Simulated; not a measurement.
# Hg²⁺ in [Xe] 4f14 5d10: an all-electron calculation

Wanted: eigenvalues, radial structure and energy terms of the mercury ion Hg2+.

Method: scalar-relativistic Kohn-Sham, RPBE, spin-polarised, spherical densities, finite nucleus. Code: a radial shooting solver on a logarithmic mesh, Libxc functionals.

## 1. The system

- element: mercury (Z = 80)
- charge: +2
- electrons: 78
- configuration: [Xe] 4f14 5d10
- nuclear rms radius: 5.4648 fm

The outer shells:

Hg²⁺
```
[Xe] core
4f [↑↓][↑↓][↑↓][↑↓][↑↓][↑↓][↑↓]
5d [↑↓][↑↓][↑↓][↑↓][↑↓]
```

## 2. The calculation

The run's settings:

```text
Z 80
configuration [Xe] 4f14 5d10 6s0 6p0
relativity scalar-relativistic
functional rpbe,pbe
spin polarised
nucleus finite rms 5.4648 fm
c 137.035999084
```

**Question.** What will this run give?

**Answer**, as computed:

```
                        quantity                     value
                    total energy       -19617.4470 hartree
exchange-correlation share of it                    1.89 %
                            −T/E                    1.1219
          highest occupied level            5d, -28.698 eV
    most extended occupied level  5d down, <r> = 1.44 bohr
 radius at density 0.001 e/bohr³                 3.46 bohr
    maxima of the radial density                         4
         ionisation energy, NIST           34.49 (exp.) eV
```

What this shows: 5 principal shells are occupied and 4 maxima appear in the radial density; where shells overlap, one shows as a shoulder or not at all. Relativity lifts −T/E to 1.122. Minus the highest eigenvalue, 28.698 eV, is 83 % of the tabulated ionisation energy (34.49 eV); the potential of a semilocal functional falls off too fast, so its top eigenvalue is too shallow. 

**Sources of the measured values.**

NIST reports: ionisation energy of Hg²⁺ 34.49 ± 0.05 eV.

Cost: the run behind this took 0.38 s (wall time) on one thread (processor not recorded).
